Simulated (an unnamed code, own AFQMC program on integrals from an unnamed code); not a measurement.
# Se2+ (doublet): quantum Monte Carlo beside coupled cluster at distance Se1–Se2 = 3.767 Å, cc-pVDZ

How near does AFQMC come to the top of the ladder for Se2+ (doublet)?

Program: unnamed code, Gaussian basis, and an in-house AFQMC program on its integrals; all values are calculated. Level of theory: cc-pVDZ, frozen cores. These are calculated values, not measurements.

The runs, in order: PBE (unrestricted); r2SCAN (unrestricted); PBE0 (unrestricted); B3LYP (unrestricted); wB97M-V (unrestricted); B2PLYP (unrestricted); CCSD(T) on UHF; CCSDT(Q) on UHF; Phaseless AFQMC, single-determinant trial on UHF; Free-projection AFQMC, CID trial on UHF; Phaseless AFQMC, single-determinant trial on ROHF.

11 further runs of the same task are left out: 2 for a known fault of the program, 9 that didn't finish. Runs told in other sessions of the task aren't counted.

### 1 The system

The geometry derives from a PBE0/def2-TZVP stationary point (not a proven minimum). One bond is set to the value named and the two fragments are kept rigid. No spin-orbit coupling is included. The filled d shell of Se may be among the frozen orbitals whatever the setting's name suggests.

2 atoms, charge 1, spin multiplicity 2.

Atoms are counted from 1 here; the program's logs count them from 0.

No contacts short enough for the rule that draws bonds.

### 2 PBE (unrestricted)

The input, in.yaml:

```yaml
crystal:
  periodic: [false, false, false]
  atoms:
    - {symbol: Se, position_ang: [0.000000, 0.000000, 0.000000]}
    - {symbol: Se, position_ang: [0.000000, 0.000000, 3.767000]}
basis:
  gaussian: {orbitals: cc-pVDZ}
total_charge: 1
magnetization: {spin_polarized: true, initial_magnetization: 1}
hamiltonian: {xc: {name: PBE}}
output: {orbitals: {seedname: orbitals}}
```

Started as:

```sh
> dft run in.yaml --threads 1 --pin off --events-out ev --progress --plain --max-ram 1382MiB
```

Output:

```text
Functional definition: PBE
  name "PBE"
  cite "Perdew, Burke & Ernzerhof, Phys. Rev. Lett. 77, 3865 (1996) doi:10.1103/PhysRevLett.77.3865"
  parent pbe
  parameter kappa = 0.804
  parameter beta = 0.06672455060314922
  exchange = pbe_x(kappa = kappa, mu = beta*pi^2/3)
  correlation = pbe_c(beta = beta)
662 factors; integrals over basis functions are off by at most 1.3e-4 eV
mean field evaluation 1: about -130664.2630 eV, gradient 6.0e0 eV
mean field evaluation 2: about -130663.5416 eV, gradient 5.7e0 eV
mean field evaluation 4: about -130656.0794 eV, gradient 3.2e1 eV
mean field evaluation 8: about -130665.5862 eV, gradient 3.2e0 eV
mean field evaluation 16: about -130665.9166 eV, gradient 9.2e-1 eV
mean field evaluation 32: about -130664.2305 eV, gradient 1.1e1 eV
mean field evaluation 64: about -130666.0837 eV, gradient 1.6e-6 eV
mean field evaluation 96: about -130665.1403 eV, gradient 2.6e0 eV
mean field evaluation 128: about -130664.7674 eV, gradient 6.9e0 eV
mean field evaluation 160: about -130665.2568 eV, gradient 1.9e-1 eV
mean field evaluation 192: about -130666.0804 eV, gradient 1.8e-1 eV
mean field evaluation 224: about -130664.7237 eV, gradient 3.1e-1 eV
mean field evaluation 256: about -130664.5953 eV, gradient 4.1e-1 eV
mean field -130666.08372538 eV, -4801.8900082549 hartree, gradient 7.2e-6 eV, S^2 2.738154; 15 other end points of the search recorded, 0 dependent functions left out
reference -130666.08375202 eV, -4801.8900092341 hartree; 34, 33 occupied and 20, 21 virtual orbitals, 662 factors
Total energy: -130666.08375202 eV, -4801.8900092341 hartree
```

Wall time 11 s (1 thread of Intel Xeon 6975P-C (Granite Rapids), shared host).

From the report: ⟨S²⟩ of the determinant 2.738 (pure doublet: 0.75). The determinant of PBE (⟨S²⟩ 2.74) is far from a pure spin state, so its energy mixes those of several spin states; that is harmless only where they are near-degenerate.

### 3 r2SCAN (unrestricted)

Changes to in.yaml since step 2:

```diff
@@ -9,3 +9,2 @@
 magnetization: {spin_polarized: true, initial_magnetization: 1}
-hamiltonian: {xc: {name: PBE}}
-output: {orbitals: {seedname: orbitals}}
+hamiltonian: {xc: {name: r2SCAN}}
```

The command is unchanged.

Output (excerpt; [...] marks lines left out):

```text
Functional definition: r2SCAN
  name "r2SCAN"
  cite "Furness, Kaplan, Ning, Perdew & Sun, J. Phys. Chem. Lett. 11, 8208 (2020) doi:10.1021/acs.jpclett.0c02405"
  cite "Furness, Kaplan, Ning, Perdew & Sun, J. Phys. Chem. Lett. 11, 9248 (2020) doi:10.1021/acs.jpclett.0c03077"
  parent r2scan
[...]
662 factors; integrals over basis functions are off by at most 1.3e-4 eV
[...]
mean field -130684.91736065 eV, -4802.5821315855 hartree, gradient 1.5e-6 eV, S^2 2.749852; 29 other end points of the search recorded, 0 dependent functions left out
reference -130684.91736949 eV, -4802.5821319102 hartree; 34, 33 occupied and 20, 21 virtual orbitals, 662 factors
Total energy: -130684.91736949 eV, -4802.5821319102 hartree
```

It took 56 s on 1 thread of Intel Xeon 6975P-C (Granite Rapids), shared host.

From the report: ⟨S²⟩ of the determinant 2.750 (pure doublet: 0.75). The determinant of r2SCAN (⟨S²⟩ 2.75) is far from a pure spin state, so its energy mixes those of several spin states; that is harmless only where they are near-degenerate.

### 4 PBE0 (unrestricted)

Changes to in.yaml since step 3:

```diff
@@ -9,2 +9,3 @@
 magnetization: {spin_polarized: true, initial_magnetization: 1}
-hamiltonian: {xc: {name: r2SCAN}}
+hamiltonian: {xc: {name: PBE0}}
+output: {orbitals: {seedname: orbitals}}
```

Same command.

Output (excerpt; [...] marks lines left out):

```text
Functional definition: PBE0
  name "PBE0"
  cite "Adamo & Barone, J. Chem. Phys. 110, 6158 (1999) doi:10.1063/1.478522"
  cite "Perdew, Burke & Ernzerhof, Phys. Rev. Lett. 77, 3865 (1996) doi:10.1103/PhysRevLett.77.3865"
  parent pbe
[...]
662 factors; integrals over basis functions are off by at most 1.3e-4 eV
[...]
mean field -130670.15501371 eV, -4802.0396253416 hartree, gradient 3.4e-6 eV, S^2 2.750556; 19 other end points of the search recorded, 0 dependent functions left out
reference -130670.15503380 eV, -4802.0396260799 hartree; 34, 33 occupied and 20, 21 virtual orbitals, 662 factors
Total energy: -130670.15503380 eV, -4802.0396260799 hartree
```

It took 22 s on 1 thread of Intel Xeon 6975P-C (Granite Rapids), shared host.

From the report: ⟨S²⟩ of the determinant 2.751 (pure doublet: 0.75). The determinant of PBE0 (⟨S²⟩ 2.75) is far from a pure spin state, so its energy mixes those of several spin states; that is harmless only where they are near-degenerate.

### 5 B3LYP (unrestricted)

Changes to in.yaml since step 4:

```diff
@@ -9,3 +9,2 @@
 magnetization: {spin_polarized: true, initial_magnetization: 1}
-hamiltonian: {xc: {name: PBE0}}
-output: {orbitals: {seedname: orbitals}}
+hamiltonian: {xc: {name: B3LYP}}
```

Same command.

Output (excerpt; [...] marks lines left out):

```text
Functional definition: B3LYP
  name "B3LYP"
  cite "Stephens, Devlin, Chabalowski & Frisch, J. Phys. Chem. 98, 11623 (1994) doi:10.1021/j100096a001"
  cite "Becke, Phys. Rev. A 38, 3098 (1988) doi:10.1103/PhysRevA.38.3098"
  cite "Lee, Yang & Parr, Phys. Rev. B 37, 785 (1988) doi:10.1103/PhysRevB.37.785"
  cite "Vosko, Wilk & Nusair, Can. J. Phys. 58, 1200 (1980) doi:10.1139/p80-159"
[...]
662 factors; integrals over basis functions are off by at most 1.3e-4 eV
[...]
mean field -130687.57121448 eV, -4802.6796589146 hartree, gradient 4.6e-6 eV, S^2 2.746350; 19 other end points of the search recorded, 0 dependent functions left out
reference -130687.57140248 eV, -4802.6796658237 hartree; 34, 33 occupied and 20, 21 virtual orbitals, 662 factors
Total energy: -130687.57140248 eV, -4802.6796658237 hartree
```

It took 22 s on 1 thread of Intel Xeon 6975P-C (Granite Rapids), shared host; peak memory 0.27 GiB.

From the report: ⟨S²⟩ of the determinant 2.746 (pure doublet: 0.75). The determinant of B3LYP (⟨S²⟩ 2.75) is far from a pure spin state, so its energy mixes those of several spin states; that is harmless only where they are near-degenerate.

### 6 wB97M-V (unrestricted)

Changes to in.yaml since step 5:

```diff
@@ -9,2 +9,3 @@
 magnetization: {spin_polarized: true, initial_magnetization: 1}
-hamiltonian: {xc: {name: B3LYP}}
+hamiltonian: {xc: {name: wB97M-V}}
+output: {orbitals: {seedname: orbitals}}
```

Launched as before.

Output (excerpt; [...] marks lines left out):

```text
Functional definition: wB97M-V
  name "wB97M-V"
  cite "Mardirossian & Head-Gordon, J. Chem. Phys. 144, 214110 (2016) doi:10.1063/1.4952647"
  cite "Becke, J. Chem. Phys. 107, 8554 (1997) doi:10.1063/1.475007"
  cite "Vydrov & Van Voorhis, J. Chem. Phys. 133, 244103 (2010) doi:10.1063/1.3521275"
  # Of w^i u^j: cxij and so on, Table III.
[...]
  gx(w, u) = 1 - cx + cx01*u + cx10*w
  gss(w, u) = css00 + css04*u^4 + css10*w + css20*w^2 + css43*w^4*u^3
  gos(w, u) = cos00 + cos10*w + (cos20 + cos21*u)*w^2 + (cos60 + cos61*u)*w^6
[...]
      + integral(e_c_pw_mod_opposite_spin*gos(b97_w_opposite, b97_u_opposite)) + vv10(b, c)
662 factors; integrals over basis functions are off by at most 1.3e-4 eV
139 factors; integrals over basis functions are off by at most 7.9e-6 eV
[...]
mean field -130678.27837283 eV, -4802.3381532832 hartree, gradient 3.3e-6 eV, S^2 2.752110; 8 other end points of the search recorded, 0 dependent functions left out
reference -130678.27840270 eV, -4802.3381543807 hartree; 34, 33 occupied and 20, 21 virtual orbitals, 662 factors
Total energy: -130678.27840270 eV, -4802.3381543807 hartree
```

Run time: 18 s. Hardware: 1 thread of Intel Xeon 6975P-C (Granite Rapids), shared host; peak memory 0.3 GiB.

From the report: ⟨S²⟩ of the determinant 2.752 (pure doublet: 0.75). The determinant of wB97M-V (⟨S²⟩ 2.75) is far from a pure spin state, so its energy mixes those of several spin states; that is harmless only where they are near-degenerate.

### 7 B2PLYP (unrestricted)

Changes to in.yaml since step 6:

```diff
@@ -9,3 +9,3 @@
 magnetization: {spin_polarized: true, initial_magnetization: 1}
-hamiltonian: {xc: {name: wB97M-V}}
-output: {orbitals: {seedname: orbitals}}
+hamiltonian: {xc: {name: B2PLYP}}
+correlation: {electrons: outside_noble_gas}
```

Same command.

Output (excerpt; [...] marks lines left out):

```text
Functional definition: B2PLYP
  name "B2PLYP"
  cite "Grimme, J. Chem. Phys. 124, 034108 (2006) doi:10.1063/1.2148954"
  cite "Becke, Phys. Rev. A 38, 3098 (1988) doi:10.1103/PhysRevA.38.3098"
  cite "Lee, Yang & Parr, Phys. Rev. B 37, 785 (1988) doi:10.1103/PhysRevB.37.785"
[...]
662 factors; integrals over basis functions are off by at most 1.3e-4 eV
[...]
mean field -130661.43354546 eV, -4801.7191172951 hartree, gradient 1.3e-6 eV, S^2 2.756328; 15 other end points of the search recorded, 0 dependent functions left out
28 core orbitals not correlated: weight in the atoms' cores, before any rotation towards them, 1.000 or more for the frozen orbitals, at most 0.000 for the correlated occupied ones
reference -130661.43366581 eV, -4801.7191217178 hartree; 6, 5 occupied and 20, 21 virtual orbitals, 662 factors
second order -4.56300957 eV of doubles, -0.00000000 eV of singles
Total energy: -130662.66567839 eV, -4801.7643973451 hartree
```

Run time: 15 s. Hardware: 1 thread of Intel Xeon 6975P-C (Granite Rapids), shared host.

From the report: ⟨S²⟩ of the determinant 2.756 (pure doublet: 0.75). The determinant of B2PLYP (⟨S²⟩ 2.76) is far from a pure spin state, so its energy mixes those of several spin states; that is harmless only where they are near-degenerate.

### 8 CCSD(T) on UHF

Changes to in.yaml since step 7:

```diff
@@ -9,3 +9,2 @@
 magnetization: {spin_polarized: true, initial_magnetization: 1}
-hamiltonian: {xc: {name: B2PLYP}}
-correlation: {electrons: outside_noble_gas}
+correlation: {method: ccsd_t, electrons: outside_noble_gas, hamiltonian_folder: ham}
```

Same command.

Output (excerpt; [...] marks lines left out):

```text
Functional definition: HF
  name "HF"
  cite "Fock, Z. Phys. 61, 126 (1930) doi:10.1007/BF01340294"
  parent pbe
[...]
662 factors; integrals over basis functions are off by at most 1.3e-4 eV
[...]
mean field -130595.40613334 eV, -4799.2926546548 hartree, gradient 2.2e-6 eV, S^2 2.757772; 39 other end points of the search recorded, 0 dependent functions left out
determinant -130595.40613334 eV, -4799.2926546548 hartree, with singles and doubles -130599.85943535 eV, -4799.4563104849 hartree
determinant -130595.11439528 eV, -4799.2819334785 hartree, with singles and doubles -130599.53745406 eV, -4799.4444778906 hartree
determinant -130594.36755444 eV, -4799.2544875841 hartree, with singles and doubles -130598.98828868 eV, -4799.4242964352 hartree
determinant -130594.07281416 eV, -4799.2436560785 hartree, with singles and doubles -130598.43885676 eV, -4799.4041051848 hartree
[...]
determinant -130595.40613334 eV, -4799.2926546548 hartree, with singles and doubles -130599.86298913 eV, -4799.4564410841 hartree
determinant -130595.11439528 eV, -4799.2819334785 hartree, with singles and doubles -130599.54061684 eV, -4799.4445941209 hartree
determinant -130587.11313620 eV, -4798.9878926310 hartree, with singles and doubles -130597.38367540 eV, -4799.3653279849 hartree
28 core orbitals not correlated: weight in the atoms' cores, before any rotation towards them, 1.000 or more for the frozen orbitals, at most 0.000 for the correlated occupied ones
reference -130595.40613334 eV, -4799.2926546548 hartree; 6, 5 occupied and 20, 21 virtual orbitals, 662 factors
second order -3.57454223 eV of doubles, -0.00000000 eV of singles
cycle   1  -4.45685789 eV  change   -2.1e-6 eV  update   2.1e-6
perturbative correction -0.08324008 eV, -0.0030590167 hartree
WARN: the results are in doubt because among natural orbitals the method converges to other amplitudes
Total energy: -130599.94623132 eV, -4799.4595001780 hartree
In doubt: among natural orbitals the method converges to other amplitudes
```

It took 38 s on 1 thread of Intel Xeon 6975P-C (Granite Rapids), shared host.

From the report: ⟨S²⟩ of the determinant 2.758 (pure doublet: 0.75); correlation -4.5401 eV; T1 0.031; largest double amplitude 0.07. The determinant of CCSD(T) (⟨S²⟩ 2.76) is far from a pure spin state, so its energy mixes those of several spin states; high orders of coupled cluster remove much of that, low ones don't. Mind the lines of doubt at the end of the log.

This run also writes the integrals to the folder ham.

(Continued in part 2 of 2.)
